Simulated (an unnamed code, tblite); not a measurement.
# C28H34 off sphere (C28H34): a ladder of methods and basis sets, part 2 of 2

How do method and basis change the picture of C28H34 off sphere (C28H34) (singlet)?

unnamed code, Gaussian basis; as each input shows. The steps go on from the part before.

## 13. B3LYP-D4/6-31G

File in.yaml:

```yaml
crystal:
  periodic: [false, false, false]
  atoms:
    - {symbol: C, position_ang: [-0.901587, -3.338429, -0.323417]}
    - {symbol: C, position_ang: [-2.193600, -2.607745, 0.051289]}
    - {symbol: C, position_ang: [-2.206153, -1.029034, -1.958161]}
    - {symbol: C, position_ang: [-2.179301, -1.139360, -0.408132]}
    - {symbol: C, position_ang: [0.336435, -2.560426, 0.151003]}
    - {symbol: C, position_ang: [0.412934, -2.531122, 1.707032]}
    - {symbol: C, position_ang: [0.336794, -1.068994, -1.972210]}
    - {symbol: C, position_ang: [-0.936454, -0.348809, -2.471185]}
    - {symbol: C, position_ang: [0.341266, -1.104707, -0.396877]}
    - {symbol: C, position_ang: [-0.936010, -0.377856, 0.134678]}
    - {symbol: C, position_ang: [0.355119, -1.091997, 2.223120]}
    - {symbol: C, position_ang: [-0.898671, -0.358273, 1.708407]}
    - {symbol: C, position_ang: [-0.895380, 1.105721, -1.968750]}
    - {symbol: C, position_ang: [-0.922588, 1.100020, -0.397806]}
    - {symbol: C, position_ang: [-2.137952, 1.872126, 0.145972]}
    - {symbol: C, position_ang: [-0.924618, 1.093534, 2.216567]}
    - {symbol: C, position_ang: [-2.175238, 1.813301, 1.694449]}
    - {symbol: C, position_ang: [1.577117, -0.349366, -2.521617]}
    - {symbol: C, position_ang: [1.583752, -0.357664, 0.152387]}
    - {symbol: C, position_ang: [1.593001, -0.339669, 1.718368]}
    - {symbol: C, position_ang: [1.600679, 1.086916, -1.977318]}
    - {symbol: C, position_ang: [0.355093, 1.809032, -2.515474]}
    - {symbol: C, position_ang: [1.614442, 1.088311, -0.402133]}
    - {symbol: C, position_ang: [0.349495, 1.788551, 0.152435]}
    - {symbol: C, position_ang: [1.619432, 1.110486, 2.222740]}
    - {symbol: C, position_ang: [0.345068, 1.802260, 1.716998]}
    - {symbol: C, position_ang: [2.860365, 1.810371, 0.137278]}
    - {symbol: C, position_ang: [2.864247, 1.831458, 1.689144]}
    - {symbol: H, position_ang: [-0.891574, -4.358941, 0.116182]}
    - {symbol: H, position_ang: [-0.858022, -3.486680, -1.423151]}
    - {symbol: H, position_ang: [-3.073064, -3.122423, -0.391967]}
    - {symbol: H, position_ang: [-2.345215, -2.654000, 1.150635]}
    - {symbol: H, position_ang: [-2.309997, -2.034137, -2.419245]}
    - {symbol: H, position_ang: [-3.088869, -0.444666, -2.293339]}
    - {symbol: H, position_ang: [-3.084667, -0.651891, 0.011124]}
    - {symbol: H, position_ang: [1.243776, -3.061903, -0.252225]}
    - {symbol: H, position_ang: [-0.415361, -3.125320, 2.147273]}
    - {symbol: H, position_ang: [1.352111, -3.005424, 2.060654]}
    - {symbol: H, position_ang: [0.328875, -2.109681, -2.359512]}
    - {symbol: H, position_ang: [-0.935170, -0.347184, -3.583468]}
    - {symbol: H, position_ang: [0.347709, -1.086288, 3.335244]}
    - {symbol: H, position_ang: [-1.800933, -0.875183, 2.101364]}
    - {symbol: H, position_ang: [-1.803521, 1.629731, -2.338624]}
    - {symbol: H, position_ang: [-3.073876, 1.471990, -0.295276]}
    - {symbol: H, position_ang: [-2.061944, 2.921174, -0.211908]}
    - {symbol: H, position_ang: [-0.929820, 1.087468, 3.328595]}
    - {symbol: H, position_ang: [-3.079573, 1.274179, 2.047693]}
    - {symbol: H, position_ang: [-2.228853, 2.832880, 2.129939]}
    - {symbol: H, position_ang: [1.536910, -0.329945, -3.632083]}
    - {symbol: H, position_ang: [2.503600, -0.897070, -2.257336]}
    - {symbol: H, position_ang: [2.491081, -0.892205, -0.195776]}
    - {symbol: H, position_ang: [2.501326, -0.862804, 2.087836]}
    - {symbol: H, position_ang: [2.514132, 1.604885, -2.339278]}
    - {symbol: H, position_ang: [0.349432, 1.770279, -3.626081]}
    - {symbol: H, position_ang: [0.361516, 2.884022, -2.245958]}
    - {symbol: H, position_ang: [0.348422, 2.839361, -0.201144]}
    - {symbol: H, position_ang: [1.627140, 1.112266, 3.334652]}
    - {symbol: H, position_ang: [0.336712, 2.852838, 2.079990]}
    - {symbol: H, position_ang: [3.766166, 1.302985, -0.258551]}
    - {symbol: H, position_ang: [2.878329, 2.841803, -0.275493]}
    - {symbol: H, position_ang: [3.774569, 1.337677, 2.088945]}
    - {symbol: H, position_ang: [2.880939, 2.873535, 2.071529]}
basis:
  gaussian: {orbitals: 6-31G}
hamiltonian: {xc: {name: B3LYP}, dispersion: d4}
scf: {omitted_lower_state_checks: [starts]}
output: {orbitals: {seedname: orbitals}}
```

Command:

```console
$ dft run in.yaml --threads 2 --pin off --events-out ev --progress --plain --max-ram 32768MiB --backend cuda --devices 0, --max-vram 18GiB
```

The log of the run, shortened:

```text
Functional definition: B3LYP
  name "B3LYP"
  cite "Stephens, Devlin, Chabalowski & Frisch, J. Phys. Chem. 98, 11623 (1994) doi:10.1021/j100096a001"
  cite "Becke, Phys. Rev. A 38, 3098 (1988) doi:10.1103/PhysRevA.38.3098"
  cite "Lee, Yang & Parr, Phys. Rev. B 37, 785 (1988) doi:10.1103/PhysRevB.37.785"
  cite "Vosko, Wilk & Nusair, Can. J. Phys. 58, 1200 (1980) doi:10.1139/p80-159"
[...]
4644 factors; integrals over basis functions are off by at most 1.3e-4 eV
[...]
mean field -29584.53610475 eV, -1087.2116487306 hartree, gradient 6.8e-5 eV, S^2 0.000000; 0 other end points of the search recorded, 0 dependent functions left out
reference -29584.53649503 eV, -1087.2116630732 hartree; 101, 101 occupied and 219, 219 virtual orbitals, 4644 factors
Total energy: -29589.58461515 eV, -1087.3971780658 hartree
Checks for a lower state left out: starts
```

Run time: 9 s. Hardware: 1 × H100 (card shared with other runs) with 2 threads of AMD EPYC 7R13, shared host; peak host memory 1.2 GiB.

Report: HOMO -6.26 eV, LUMO 1.57 eV.

## 14. MP2/def2-SVP

in.yaml: that of step 13 with these lines changed.

```diff
@@ -66,4 +66,4 @@
 basis:
-  gaussian: {orbitals: 6-31G}
-hamiltonian: {xc: {name: B3LYP}, dispersion: d4}
+  gaussian: {orbitals: def2-SVP, initial_orbitals: start.molden}
+correlation: {method: mp2}
 scf: {omitted_lower_state_checks: [starts]}
```

Launched as before.

The log of the run:

```text
Functional definition: HF
  name "HF"
  cite "Fock, Z. Phys. 61, 126 (1930) doi:10.1007/BF01340294"
  parent pbe
  exchange = exact_x
  correlation = 0
these checks for a lower state are left out or cut short: starts
5857 factors; integrals over basis functions are off by at most 1.4e-3 eV
mean field evaluation 1: about -29368.2256 eV, gradient 4.3e1 eV
mean field evaluation 2: about -29371.2409 eV, gradient 2.3e0 eV
mean field evaluation 4: about -29371.2845 eV, gradient 9.9e-2 eV
mean field evaluation 8: about -29371.2845 eV, gradient 2.0e-6 eV
mean field -29371.28452466 eV, -1079.3747977095 hartree, gradient 2.0e-6 eV, S^2 0.000000; 0 other end points of the search recorded, 0 dependent functions left out
28 core orbitals not correlated: weight in the atoms' cores, before any rotation towards them, 1.000 or more for the frozen orbitals, at most 0.000 for the correlated occupied ones
reference -29371.28452466 eV, -1079.3747977095 hartree; 73, 73 occupied and 461, 461 virtual orbitals, 5857 factors
second order -106.26118657 eV of doubles, -0.00000000 eV of singles
Total energy: -29477.54571123 eV, -1083.2798242895 hartree
Checks for a lower state left out: starts
```

Wall time 8.5 s (1 × H100 (card shared with other runs) with 2 threads of AMD EPYC 7R13, shared host); peak host memory 1.4 GiB.

From the report: Hartree-Fock HOMO -9.53 eV, LUMO 4.21 eV.

## 15. RPA/def2-SVP

in.yaml: that of step 14 with these lines changed.

```diff
@@ -67,4 +67,4 @@
   gaussian: {orbitals: def2-SVP, initial_orbitals: start.molden}
-correlation: {method: mp2}
+hamiltonian: {xc: pbe}
+correlation: {method: rpa}
 scf: {omitted_lower_state_checks: [starts]}
-output: {orbitals: {seedname: orbitals}}
```

Same command.

The log of the run, shortened:

```text
Functional definition: PBE
  name "PBE"
  cite "Perdew, Burke & Ernzerhof, Phys. Rev. Lett. 77, 3865 (1996) doi:10.1103/PhysRevLett.77.3865"
  parent pbe
[...]
5857 factors; integrals over basis functions are off by at most 1.4e-3 eV
[...]
mean field -29532.98073319 eV, -1085.3170237714 hartree, gradient 5.0e-6 eV, S^2 0.000000; 0 other end points of the search recorded, 0 dependent functions left out
28 core orbitals not correlated: weight in the atoms' cores, before any rotation towards them, 1.000 or more for the frozen orbitals, at most 0.000 for the correlated occupied ones
reference -29365.69484982 eV, -1079.1693809478 hartree; 73, 73 occupied and 461, 461 virtual orbitals, 5857 factors
Total energy: -29533.73016593 eV, -1085.3445649165 hartree
Checks for a lower state left out: starts
```

Wall time 13 s (1 × H100 (card shared with other runs) with 2 threads of AMD EPYC 7R13, shared host); peak host memory 5 GiB.

## 16. Levels side by side

```csv
level,functions,HOMO (eV),LUMO (eV),gap (eV),time
HF/STO-3G,174,-8.07,13.57,21.64,5.5 s
HF/6-31G,320,-9.22,5.27,14.49,6.5 s
LDA/def2-SVP,562,-5.52,0.03,5.55,7.5 s
PBE-D4/def2-SVP,562,-5.44,0.28,5.72,11 s
PBE-D4/def2-TZVP,1072,-5.44,-0.17,5.27,8.5 s
r2SCAN-D4/def2-SVP,562,-5.64,0.72,6.36,14 s
B3LYP-D4/6-31G,320,-6.26,1.57,7.83,9 s
PBE0-D4/def2-SVP,562,-6.63,1.15,7.78,11 s
PBE0-D4/def2-TZVP,1072,-6.59,0.63,7.22,12 s
ωB97M-V/def2-SVP,562,-8.83,2.76,11.59,17 s
```

The pieces so far (eV):

```csv
basis,HF,MP2 correlation,total
def2-SVP,-29371.2845,-106.2612,-29477.5457 (MP2)
```

## 17. Binding energy

Free atoms were run apart at each level; binding is atoms less cluster, divided by the number of atoms, without zero-point or spin-orbit terms.

```csv
level,binding an atom (eV)
HF/STO-3G,4.467
HF/6-31G,3.415
HF/def2-SVP,3.657
LDA/def2-SVP,5.625
PBE-D4/def2-SVP,5.025
PBE-D4/def2-TZVP,4.941
r2SCAN-D4/def2-SVP,4.895
B3LYP-D4/6-31G,4.725
PBE0-D4/def2-SVP,4.968
PBE0-D4/def2-TZVP,4.881
ωB97M-V/def2-SVP,4.931
MP2/def2-SVP,4.756
```

## 18. Summary of results

What follows sums up all 2 parts.

| quantity | value |
| --- | --- |
| gap in def2-SVP, named functionals, smallest and largest | 5.55 eV (LDA), 11.59 eV (ωB97M-V) |
| correlation energy, MP2/def2-SVP | -106.26 eV |
| binding an atom, functionals in def2-SVP | 4.90 (r2SCAN-D4) to 5.62 eV (LDA) |
| PBE0 total energy, smallest basis above largest | 29.39 eV (def2-SVP, def2-TZVP) |

In words: Orbital gaps of the named functionals in def2-SVP span 5.55 eV (LDA) to 11.59 eV (ωB97M-V); exact exchange widens it.

The slowest run with a step of its own, ωB97M-V/def2-SVP, took 17 s; the quickest functional in def2-SVP took 7.5 s (shared host).
